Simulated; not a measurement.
# Co2Cl: one candidate of a structure search, part 2 of 4

The task: take a trial cell of Co2Cl to zero force and stress.

DFT PBE, scalar-relativistic, plane waves, PAW. Earlier steps stand in the parts before.

### Step 3. Relaxation on the finer mesh

Contents of input.yaml:

```yaml
crystal:
  lattice:
    - [4.06797087, 0.0, 0.0]
    - [0.0, 4.06797087, 0.0]
    - [0.0, 0.0, 3.55465102]
  atoms:
    - { symbol: Co, position: [0.0, 0.5, 0.0], spin: 1.64 }
    - { symbol: Co, position: [0.5, 0.0, 0.0], spin: 1.64 }
    - { symbol: Cl, position: [0.0, 0.0, 0.0] }
basis:
  ecutwfc: 420
kpoints:
  mp_grid: { grid: [12, 12, 14] }
hamiltonian:
  xc: pbe
scf:
  occupations: { method: gaussian, width: 0.1 }
output:
  forces: true
  stress: true
  eigenvalues: true
  populations: true
  write_density: true
  write_potential: true
  elf: true
  volumetric_format: npy
magnetization:
  spin_polarized: true
relax:
  adjacent_minimum: "off"
  f_tol: 0.01
  max_steps: 80
  cell: { stress_tol: 0.05 }
```

Command:

```sh
$ dft run input.yaml --threads 1 --pin off --max-ram 2048MiB --backend cpu --events-out ev --progress --plain --runs-dir out
```

The program printed:

```text
Warning: RAYON_NUM_THREADS=1 ignored (pool sized by the plan → 1); use --threads N
Engine: dft, x86_64-unknown-linux-gnu
Pseudopotentials: kind: paw
Pseudopotential: Co, paw, valence charge 17, recommended cutoff 420 eV (normal), Co.paw
Pseudopotential: Cl, paw, valence charge 7, recommended cutoff 420 eV (normal), Cl.paw
Functional definition: PBE
  parameter kappa = 0.804
  parameter beta = 0.06672455060314922
  exchange = pbe_x(kappa = kappa, mu = beta*pi^2/3)
  correlation = pbe_c(beta = beta)
Crystal: 3 atoms, lattice volume = 58.824 Å³
Basis set: ecut = 420 eV, 1147 PW (Γ), exchange–correlation on 60×60×48 points (8 copies of the dense FFT grid, shifted against one another)
Bands: 27, of which v1, the nominal top of the filled ones, is band 21 counted from 1 (20 counted from 0)
Symmetry: 16 space group operations
Space group: P4/mmm (ITA 123), of the structure as read, at distance tolerance 3.9e-5 Å
Magnetic group: BNS 123.339 (UNI 999), of the structure as read, at distance tolerance 3.9e-5 Å
k-points: 224 of 2016
Non-local potential: Co, projectors of the file, l = 0: 3, l = 1: 2, l = 2: 3, l = 3: 1
Non-local potential: Cl, projectors of the file, l = 0: 2, l = 1: 2, l = 2: 2
PAW form: soft (Blöchl's): semilocal exchange-correlation on the pseudo side does not see the compensation charge
PAW one-centre angular grid: Co, 590 points (default); XC on 64 Gauss nodes
PAW one-centre angular grid: Cl, 110 points (default); XC on 64 Gauss nodes
Initial density: superposition of atomic densities (chi_scale 0.1, normalization cell, long waves kept (reshape's long-wave potential 0.01 eV rms))
Starting moments: Σ|m| = 3.28 μB on 2 of 3 sites
Initial wavefunctions: pseudopotential atomic-orbital guess
Functional: x = pbe(κ = 0.804, μ = 0.2195149727645171), c = pbe(β = 0.06672455060314922)
SCF iter   1: F=—  HF=-11324.979124 eV  |F-HF|=—  |Δ(HF+E_count)|=         —  Δρ=8.45e-2 (↑8.45e-2 ↓7.10e-2)  dr2=1.35e1  dr2_m=8.82e-2  M=3.005 μB ∫|m|=3.247 μB  β_m=0.30  ethr=3.10e-3  ⟨swp⟩=5.8  Hψ=53066  notcnv=0
Mixer restart at iter 1: flushing history
preconditioner: auto → Kerker (q_TF=auto, 2.569 Å⁻¹)  [metal: Δε(μ)=0.001 eV  Ē_g=7.656 eV  σ=0.100 eV  W_gap=0.01  n_scr=18 (ndim 8)  ℏωp=24.2 eV  f_vac=0.056  D(μ)=6.22/eV (n_scr^D=84)]
spin=Collinear: Kerker preconditioning applied to the charge; magnetization (m = ρ↑ − ρ↓) channel mixes plain (no charge-response kernel on spin).
SCF iter   2: F=—  HF=-11327.382884 eV  |F-HF|=—  |Δ(HF+E_count)|=    2.40e0  Δρ=3.41e-2 (↑3.41e-2 ↓2.93e-2)  dr2=3.48e0  dr2_m=4.69e-2  M=3.025 μB ∫|m|=3.307 μB  β_m=0.39  ethr=3.10e-3  ⟨swp⟩=3.0  Hψ=29149  notcnv=0  defer=551
SCF iter   3: F=—  HF=-11328.413941 eV  |F-HF|=—  |Δ(HF+E_count)|=    1.03e0  Δρ=1.77e-2 (↑1.77e-2 ↓1.66e-2)  dr2=1.19e0  dr2_m=1.02e-2  M=3.012 μB ∫|m|=3.329 μB  β_m=0.51  ethr=3.10e-3  ⟨swp⟩=2.9  Hψ=22881  notcnv=0  defer=551
SCF iter   4: F=—  HF=-11328.631464 eV  |F-HF|=—  |Δ(HF+E_count)|=   2.18e-1  Δρ=1.02e-2 (↑1.02e-2 ↓9.82e-3)  dr2=1.53e-1  dr2_m=2.20e-3  M=3.000 μB ∫|m|=3.362 μB  β_m=0.75  ethr=2.91e-3  ⟨swp⟩=3.0  Hψ=23616  notcnv=0  defer=547
SCF iter   5: F=—  HF=-11328.641942 eV  |F-HF|=—  |Δ(HF+E_count)|=         —  Δρ=4.99e-3 (↑2.23e-3 ↓4.99e-3)  dr2=2.16e-2  dr2_m=1.98e-3  M=3.004 μB ∫|m|=3.387 μB  β_m=0.75  ethr=3.73e-4  ⟨swp⟩=2.1  Hψ=22794  notcnv=0  defer=539
Mixer restart at iter 5: flushing history
SCF iter   6: F=—  HF=-11328.647994 eV  |F-HF|=—  |Δ(HF+E_count)|=   6.05e-3  Δρ=3.69e-3 (↑3.19e-3 ↓3.69e-3)  dr2=1.50e-2  dr2_m=1.44e-3  M=3.004 μB ∫|m|=3.389 μB  β_m=0.83  ethr=5.26e-5  ⟨swp⟩=2.0  Hψ=23166  notcnv=0  defer=539
SCF iter   7: F=—  HF=-11328.651511 eV  |F-HF|=—  |Δ(HF+E_count)|=   3.52e-3  Δρ=4.38e-3 (↑3.02e-3 ↓4.38e-3)  dr2=1.40e-2  dr2_m=1.16e-3  M=3.005 μB ∫|m|=3.395 μB  β_m=0.24  ethr=3.66e-5  ⟨swp⟩=2.0  Hψ=22683  notcnv=0  defer=539
SCF iter   8: F=—  HF=-11328.651460 eV  |F-HF|=—  |Δ(HF+E_count)|=   5.15e-5  Δρ=2.82e-3 (↑5.67e-4 ↓2.82e-3)  dr2=2.06e-3  dr2_m=1.02e-3  M=3.005 μB ∫|m|=3.394 μB  β_m=0.29  ethr=3.42e-5  ⟨swp⟩=2.0  Hψ=19997  notcnv=0  defer=534
SCF iter   9: F=—  HF=-11328.655362 eV  |F-HF|=—  |Δ(HF+E_count)|=   3.90e-3  Δρ=2.24e-3 (↑4.34e-4 ↓2.24e-3)  dr2=8.24e-4  dr2_m=6.59e-4  M=3.005 μB ∫|m|=3.393 μB  β_m=0.71  ethr=5.03e-6  ⟨swp⟩=2.2  Hψ=18576  notcnv=0  defer=532
SCF iter  10: F=—  HF=-11328.659170 eV  |F-HF|=—  |Δ(HF+E_count)|=   3.81e-3  Δρ=3.98e-4 (↑1.46e-4 ↓3.98e-4)  dr2=5.86e-5  dr2_m=1.71e-5  M=3.006 μB ∫|m|=3.384 μB  β_m=0.94  ethr=2.01e-6  ⟨swp⟩=2.0  Hψ=21516  notcnv=0  defer=532
SCF iter  11: F=—  HF=-11328.659186 eV  |F-HF|=—  |Δ(HF+E_count)|=   1.63e-5  Δρ=2.51e-4 (↑2.14e-4 ↓2.51e-4)  dr2=6.87e-5  dr2_m=1.96e-6  M=3.006 μB ∫|m|=3.383 μB  β_m=0.97  ethr=1.43e-7  ⟨swp⟩=2.0  Hψ=21676  notcnv=0  defer=530
SCF iter  12: F=—  HF=-11328.659192 eV  |F-HF|=—  |Δ(HF+E_count)|=   6.34e-6  Δρ=4.91e-5 (↑2.56e-5 ↓4.91e-5)  dr2=2.65e-6  dr2_m=2.94e-7  M=3.006 μB ∫|m|=3.383 μB  β_m=0.98  ethr=1.43e-7  ⟨swp⟩=2.1  Hψ=16597  notcnv=0  defer=530
SCF iter  13: F=—  HF=-11328.659193 eV  |F-HF|=—  |Δ(HF+E_count)|=   6.75e-7  Δρ=4.00e-5 (↑2.33e-5 ↓4.00e-5)  dr2=1.35e-6  dr2_m=7.89e-8  M=3.006 μB ∫|m|=3.383 μB  β_m=0.99  ethr=6.47e-9  ⟨swp⟩=2.0  Hψ=20422  notcnv=0  defer=530
SCF iter  14: F=—  HF=-11328.659193 eV  |F-HF|=—  |Δ(HF+E_count)|=   2.67e-7  Δρ=1.66e-5 (↑5.74e-6 ↓1.66e-5)  dr2=1.26e-7  dr2_m=3.65e-8  M=3.006 μB ∫|m|=3.383 μB  β_m=0.99  ethr=3.28e-9  ⟨swp⟩=2.5  Hψ=22518  notcnv=0  defer=530
SCF iter  15: F=—  HF=-11328.659193 eV  |F-HF|=—  |Δ(HF+E_count)|=   1.42e-7  Δρ=1.00e-5 (↑7.64e-6 ↓1.00e-5)  dr2=1.30e-7  dr2_m=2.66e-9  M=3.006 μB ∫|m|=3.383 μB  β_m=1.00  ethr=3.08e-10  ⟨swp⟩=2.0  Hψ=18928  notcnv=0  defer=530
SCF iter  16: F=-11328.659193 eV  HF=-11328.659193 eV  |F-HF|=1.58e-9  |Δ(HF+E_count)|=  7.82e-11  Δρ=1.55e-6 (↑8.10e-7 ↓1.55e-6)  dr2=2.45e-9  dr2_m=1.89e-10  M=3.006 μB ∫|m|=3.383 μB  ethr=2.44e-10  ⟨swp⟩=12.5  Hψ=85809  notcnv=0
SCF 1 converged in 16 iterations: F = -11328.659193 eV  dr2 = 2.45e-9
relax step   1: F+E_penalty+E_count = -11328.65919323 eV  Δ(F+E_penalty+E_count) = +0.000e0 eV  max|allowed force component| = 8.572e-29 eV/Å  Δτ_max = 0.0000 Å  P = +3.237 GPa  Ω = 58.824 Å³  (16 SCF iters, dr2 threshold 1.00e-7 eV, accepted)
[... from here on, the SCF cycles and remarks between the steps are left out ...]
relax step   2: F+E_penalty+E_count = -11328.75715519 eV  Δ(F+E_penalty+E_count) = -9.796e-2 eV  max|allowed force component| = 8.493e-29 eV/Å  Δτ_max = 0.0000 Å  P = +0.559 GPa  Ω = 57.358 Å³  energy of the carried Pulay correction = +7.398e-4 eV  (10 SCF iters, dr2 threshold 3.00e-7 eV, accepted)
relax step   3: F+E_penalty+E_count = -11328.84436208 eV  Δ(F+E_penalty+E_count) = -8.721e-2 eV  max|allowed force component| = 3.113e-28 eV/Å  Δτ_max = 0.0000 Å  P = -0.493 GPa  Ω = 55.266 Å³  energy of the carried Pulay correction = +1.774e-3 eV  (10 SCF iters, dr2 threshold 3.00e-7 eV, accepted)
relax step   4: F+E_penalty+E_count = -11328.90962888 eV  Δ(F+E_penalty+E_count) = -6.527e-2 eV  max|allowed force component| = 2.630e-28 eV/Å  Δτ_max = 0.0000 Å  P = -0.325 GPa  Ω = 52.795 Å³  energy of the carried Pulay correction = +3.019e-3 eV  (9 SCF iters, dr2 threshold 3.00e-7 eV, accepted)
relax step   5: F+E_penalty+E_count = -11328.92448599 eV  Δ(F+E_penalty+E_count) = -1.486e-2 eV  max|allowed force component| = 1.709e-29 eV/Å  Δτ_max = 0.0000 Å  P = +0.757 GPa  Ω = 50.324 Å³  energy of the carried Pulay correction = +4.312e-3 eV  (9 SCF iters, dr2 threshold 3.00e-7 eV, accepted)
relax step   6: F+E_penalty+E_count = -11328.92816701 eV  Δ(F+E_penalty+E_count) = -3.681e-3 eV  max|allowed force component| = 4.391e-29 eV/Å  Δτ_max = 0.0000 Å  P = -0.062 GPa  Ω = 51.270 Å³  energy of the carried Pulay correction = +3.819e-3 eV  (8 SCF iters, dr2 threshold 3.00e-7 eV, accepted)
relax step   7: F+E_penalty+E_count = -11328.92820346 eV  Δ(F+E_penalty+E_count) = -3.645e-5 eV  max|allowed force component| = 1.709e-29 eV/Å  Δτ_max = 0.0000 Å  P = +0.003 GPa  Ω = 51.217 Å³  energy of the carried Pulay correction = +3.846e-3 eV  (7 SCF iters, dr2 threshold 1.03e-8 eV, accepted)
relax step   8: F+E_penalty+E_count = -11328.92629747 eV  Δ(F+E_penalty+E_count) = +1.906e-3 eV  max|allowed force component| = 1.709e-29 eV/Å  Δτ_max = 0.0000 Å  P = +0.011 GPa  Ω = 51.217 Å³  stress off target by 4.53e-2 GPa  SCF on the basis re-selected at this cell (its energy is not comparable with the rows above)  (11 SCF iters)
basis re-selected at this cell: Δ(F+E_penalty+E_count) = +1.906e-3 eV, ΔP = +0.008 GPa vs the last step (what re-selecting the basis moved, of the pressure what is left beyond the Pulay correction that the steps carried, after the strain that the cell walked since its last selection, with what the two solves' SCF thresholds leave and, on support functions, any second-order correction that the steps lacked; it is no measure of the basis error at this ecutwfc). The dense FFT grid was sized anew with the basis: this SCF ran on 30×30×20 points, the steps before it on 30×30×24, so part of this shift can come from that change (see relax.cell in the input reference). This SCF's stress stands 4.53e-2 GPa from its target on what of the cell is left free (relax.cell.stress_tol is 5.00e-2 GPa) and its largest allowed force component is 1.71e-29 eV/Å (relax.f_tol is 1.00e-2 eV/Å): within both
SCF converged after 11 iterations
Magnetization: 2.9933 μB (21.9967 up, 19.0033 down)
Absolute magnetization: 3.3835 μB (∫|ρ↑−ρ↓|, with the PAW one-centre terms)
Spin contamination: 0.0683 ħ² per cell (⟨S²⟩ above its minimum at these occupations)
Per-site moments (μB) at R_I (Å): [(1.4920313297784011, 0.8644991895674302), (1.4920313297784022, 0.8644991895674302), (0.06338559053270085, 0.8644991895674302)]
Free energy (F): -11328.926297 eV
Harris-Foulkes:  -11328.926297 eV  (|F-HF|=2.91e-11)
Internal energy: -11328.909367 eV  (E = F + TS)
E sigma→0 (E₀):  -11328.917832 eV
Entropy (-TS):   -0.016931 eV (-5.644 meV/atom)
Fermi energy:    10.262837 eV
--- Per-component energies (eV) ---
  E_band       = -763.925410
  E_kinetic    = 1065.820158
  E_local      = -7976.878533  (includes V_loc(G=0)·N_el)
  E_nonlocal   = 961.296820
  E_hartree    = 3354.582296
  E_xc         = -419.169553
  E_vxc        = -524.584671  (∫ρ·V_xc dr)
  E_paw        = -3704.251199  (= ΣΔE_a)
  E_vpaw       = -998.744328  (= ΣTr[D̂ρ^β])
  E_aug_tail   = 0.000287  (compensation charges beyond the density's cutoff)
  E_ewald      = -4610.309642
  E_smearing   = -0.016931  (= −TS)
  E_closure    = 0.000000  (closes the sum)
  Σ components = -11328.926297   (vs F -11328.926297, Δ=0.00e0)
--- Forces (eV/Å), atoms counted from 1 ---
  atom   1  Co     0.00000000     0.00000000     0.00000000
  atom   2  Co     0.00000000    -0.00000000     0.00000000
  atom   3  Cl    -0.00000000     0.00000000     0.00000000
  max |Σ_I F_I| component: 2.45e-29 eV/Å
--- Stress (GPa, compression-positive) ---
        0.039485       0.000000       0.000000
        0.000000       0.039485       0.000000
        0.000000       0.000000      -0.045309
  P = ⅓ Tr σ = 0.0112 GPa (0.112 kbar)
--- Band table (eV; the first three rows and the last of 448) ---
  k-point 0 ↑: bands = ["-85.3497", "-85.3463", "-48.8688", "-48.8688", "-48.6384", "-48.6384", "-48.5147", "-48.5109", "-9.1492", "2.8355", "2.8355", "6.1967", "6.5357", "6.5971", "7.5892", "7.6261", "8.0883", "8.2949", "8.2949", "8.7384", "8.8139", "8.8139", "10.3636", "12.6334", "16.5259", "16.5259", "18.0519"]
[... 3 lines left out ...]
--- Relaxed structure (7 steps of the walk, 7 accepted, 1 SCFs on fresh bases) ---
  F+E_penalty+E_count = -11328.92629747 eV   max|allowed force component| = 1.709e-29 eV/Å   (the final SCF, on the basis selected at the relaxed cell)
  cell:  # Å, volume = 51.2173 Å³
    - [4.191511222145116, -4.847392507765301e-34, 0.0]
    - [-4.847392507765301e-34, 4.191511222145116, 0.0]
    - [0.0, 0.0, 2.9152486937539925]
  atoms:
    - { symbol: Co, position: [-8.415382322427303e-35, 0.5, 0.0] }
    - { symbol: Co, position: [0.5, 8.090972839985873e-37, 0.0] }
    - { symbol: Cl, position: [7.901798189298669e-35, -1.3118934533405807e-35, 0.0] }
--- Löwdin populations: 3 sites ---
  site symbol       q [e]    m [muB]
     0     Co     16.6864     1.5072
     1     Co     16.6864     1.5072
     2     Cl      7.0450     0.1362
  spilling = 0.014202 (of n_electrons = 41.000000)
```

Run time: 3.9 min. Hardware: 1 thread of Intel Xeon Platinum 8559C (Emerald Rapids), shared host; peak memory 0.81 GiB.

Step by step:

```csv
step,energy from step 1 (eV/cell),largest force component (eV/Å),pressure (GPa),volume (Å³)
1,0.0000,0.0000,3.24,58.82
2,-0.0980,0.0000,0.56,57.36
3,-0.1852,0.0000,-0.49,55.27
4,-0.2504,0.0000,-0.32,52.80
5,-0.2653,0.0000,0.76,50.32
6,-0.2690,0.0000,-0.06,51.27
7,-0.2690,0.0000,0.00,51.22
8,-0.2671,0.0000,0.01,51.22
```

Step 1 is the start. Step 8 repeats the geometry before it on a plane-wave basis chosen anew for that cell, so its energy need not be comparable with the rows above.

|  | before | after | change |
| --- | --- | --- | --- |
| a (Å) | 4.068 | 4.192 | +3.0 % |
| b (Å) | 4.068 | 4.192 | +3.0 % |
| c (Å) | 3.555 | 2.915 | -18.0 % |
| volume (Å³/atom) | 19.61 | 17.07 | -12.9 % |
| shortest distance (Å) | 2.034 | 2.096 | +3.0 % |
| space group (0.01 Å) | P4/mmm | P4/mmm | same |

The run keeps the 16 symmetry operations of the start, so it could not have lowered the symmetry.

Per atom:

| atom | moment in the atom's sphere (μB) | Löwdin electrons |
| --- | --- | --- |
| Co1 | 1.49 | 16.69 |
| Co2 | 1.49 | 16.69 |
| Cl3 | 0.06 | 7.04 |

The Löwdin counts miss 0.58 of the 41 electrons, which the atomic orbitals do not span, so they are no charges.

Density in a lattice plane of the grid's cell (edges 4.19 and 4.19 Å, at 0.000 of the third edge), which holds Co and Cl.

Values in e/Å³, 12 rows by 12 columns:
```
 1.30  1.70  1.21  0.61  1.14  8.11 18.45  8.11  1.14  0.61  1.21  1.70
 1.50  1.21  0.67  0.36  0.41  1.36  2.33  1.36  0.41  0.36  0.67  1.21
 0.78  0.61  0.36  0.21  0.18  0.25  0.31  0.25  0.18  0.21  0.36  0.61
 1.88  1.14  0.41  0.18  0.12  0.11  0.11  0.11  0.12  0.18  0.41  1.14
19.97  8.11  1.36  0.25  0.11  0.07  0.07  0.07  0.11  0.25  1.36  8.11
51.78 18.45  2.33  0.31  0.11  0.07  0.06  0.07  0.11  0.31  2.33 18.45
19.97  8.11  1.36  0.25  0.11  0.07  0.07  0.07  0.11  0.25  1.36  8.11
 1.88  1.14  0.41  0.18  0.12  0.11  0.11  0.11  0.12  0.18  0.41  1.14
 0.78  0.61  0.36  0.21  0.18  0.25  0.31  0.25  0.18  0.21  0.36  0.61
 1.50  1.21  0.67  0.36  0.41  1.36  2.33  1.36  0.41  0.36  0.67  1.21
 1.30  1.70  1.21  0.61  1.14  8.11 18.45  8.11  1.14  0.61  1.21  1.70
-0.15  1.30  1.50  0.78  1.88 19.97 51.78 19.97  1.88  0.78  1.50  1.30
```
Columns run along the first of these edges and rows up along the second, over one cell in 12 and 12 even steps from the bottom left corner. Atoms in the plane (fractional): Co at (1.00, 0.50), Co at (0.50, 0.00), Cl at (0.00, 1.00).

ELF in the same plane.

Values, 12 rows by 12 columns:
```
0.58 0.74 0.79 0.37 0.17 0.61 0.83 0.61 0.17 0.37 0.79 0.74
0.81 0.79 0.67 0.32 0.12 0.24 0.34 0.24 0.12 0.32 0.67 0.79
0.40 0.37 0.32 0.25 0.18 0.17 0.19 0.17 0.18 0.25 0.32 0.37
0.23 0.17 0.12 0.18 0.24 0.23 0.22 0.23 0.24 0.18 0.12 0.17
0.85 0.61 0.24 0.17 0.23 0.22 0.21 0.22 0.23 0.17 0.24 0.61
0.98 0.83 0.34 0.19 0.22 0.21 0.20 0.21 0.22 0.19 0.34 0.83
0.85 0.61 0.24 0.17 0.23 0.22 0.21 0.22 0.23 0.17 0.24 0.61
0.23 0.17 0.12 0.18 0.24 0.23 0.22 0.23 0.24 0.18 0.12 0.17
0.40 0.37 0.32 0.25 0.18 0.17 0.19 0.17 0.18 0.25 0.32 0.37
0.81 0.79 0.67 0.32 0.12 0.24 0.34 0.24 0.12 0.32 0.67 0.79
0.58 0.74 0.79 0.37 0.17 0.61 0.83 0.61 0.17 0.37 0.79 0.74
0.19 0.58 0.81 0.40 0.23 0.85 0.98 0.85 0.23 0.40 0.81 0.58
```
Columns run along the first of these edges and rows up along the second, over one cell in 12 and 12 even steps from the bottom left corner. Atoms in the plane (fractional): Co at (1.00, 0.50), Co at (0.50, 0.00), Cl at (0.00, 1.00).

Both are smooth fields of the valence electrons: close to the nuclei they are not physical.

Spin density (up less down) in a lattice plane of the grid's cell (edges 4.19 and 4.19 Å, at 0.000 of the third edge), which holds Co and Cl.

Values in e/Å³, 12 rows by 12 columns:
```
 0.01  0.00  0.00  0.01  0.13  0.89  1.80  0.89  0.13  0.01  0.00  0.00
 0.01  0.00 -0.01  0.00  0.05  0.16  0.14  0.16  0.05  0.00 -0.01  0.00
 0.01  0.01  0.00 -0.01  0.00  0.01  0.01  0.01  0.00 -0.01  0.00  0.01
 0.10  0.13  0.05  0.00 -0.01 -0.01 -0.01 -0.01 -0.01  0.00  0.05  0.13
 1.81  0.89  0.16  0.01 -0.01 -0.01 -0.01 -0.01 -0.01  0.01  0.16  0.89
 5.87  1.80  0.14  0.01 -0.01 -0.01 -0.01 -0.01 -0.01  0.01  0.14  1.80
 1.81  0.89  0.16  0.01 -0.01 -0.01 -0.01 -0.01 -0.01  0.01  0.16  0.89
 0.10  0.13  0.05  0.00 -0.01 -0.01 -0.01 -0.01 -0.01  0.00  0.05  0.13
 0.01  0.01  0.00 -0.01  0.00  0.01  0.01  0.01  0.00 -0.01  0.00  0.01
 0.01  0.00 -0.01  0.00  0.05  0.16  0.14  0.16  0.05  0.00 -0.01  0.00
 0.01  0.00  0.00  0.01  0.13  0.89  1.80  0.89  0.13  0.01  0.00  0.00
 0.00  0.01  0.01  0.01  0.10  1.81  5.87  1.81  0.10  0.01  0.01  0.01
```
Columns run along the first of these edges and rows up along the second, over one cell in 12 and 12 even steps from the bottom left corner. Atoms in the plane (fractional): Co at (1.00, 0.50), Co at (0.50, 0.00), Cl at (0.00, 1.00).

Maxima of ELF outside the ion cores: 0.86 in the shell around Cl, 0.7 Å from Cl.

(Continued in part 3 of 4.)
